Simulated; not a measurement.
# Pt in [Xe] 4f14 5d9 6s1: an all-electron calculation

Wanted: eigenvalues, radial structure and energy terms of neutral platinum.

Program: a radial shooting solver on a logarithmic mesh, Libxc functionals. Level of theory: scalar-relativistic Kohn-Sham, PBE, spin-polarised, spherical densities, finite nucleus; open shells are filled with parallel spins first. These are calculated values, not measurements, unless marked.

### 1 The system

| Item | Value |
| --- | --- |
| element | platinum (Z = 78) |
| charge | 0 |
| electrons | 78 |
| configuration | [Xe] 4f14 5d9 6s1 |
| nuclear rms radius | 5.427 fm |

The outer shells:

Pt
```
[Xe] core
4f [↑↓][↑↓][↑↓][↑↓][↑↓][↑↓][↑↓]
5d [↑↓][↑↓][↑↓][↑↓][↑ ]
6s [↑ ]
```

### 2 The calculation

Input:

```text
Z 78
configuration [Xe] 4f14 5d9 6s1
relativity scalar-relativistic
functional pbe,pbe
spin polarised
nucleus finite rms 5.427 fm
c 137.035999084
```

On the command line:

```console
python run_ks.py task.json out
```

All runs below come from this command, one after another.

Q: Predict the outcome of this run.

**Answer**, as computed:

```
                        quantity                   value
                    total energy     -18409.6971 hartree
exchange-correlation share of it                  1.92 %
                            −T/E                  1.1147
          highest occupied level      5d down, -5.622 eV
    most extended occupied level  6s up, <r> = 2.90 bohr
 radius at density 0.001 e/bohr³               4.35 bohr
    maxima of the radial density                       4
         ionisation energy, NIST         8.959 (exp.) eV
```

**Reading.** 6 principal shells are occupied and 4 maxima appear in the radial density; where shells overlap, one shows as a shoulder or not at all. −T/E is 1.115: with relativity the kinetic term as defined here no longer equals −E. Minus the highest eigenvalue, 5.622 eV, is 63 % of the tabulated ionisation energy (8.959 eV); the potential of a semilocal functional falls off too fast, so its top eigenvalue is too shallow. Open shells are spherical and high-spin; term and fine-structure splittings are not resolved. Spin-orbit splitting is averaged out at the scalar-relativistic level.

**Sources of the measured values.**

From NIST: ionisation energy of Pt 8.95883 eV.

The run behind this took 0.29 s of wall time on one thread (processor not recorded).
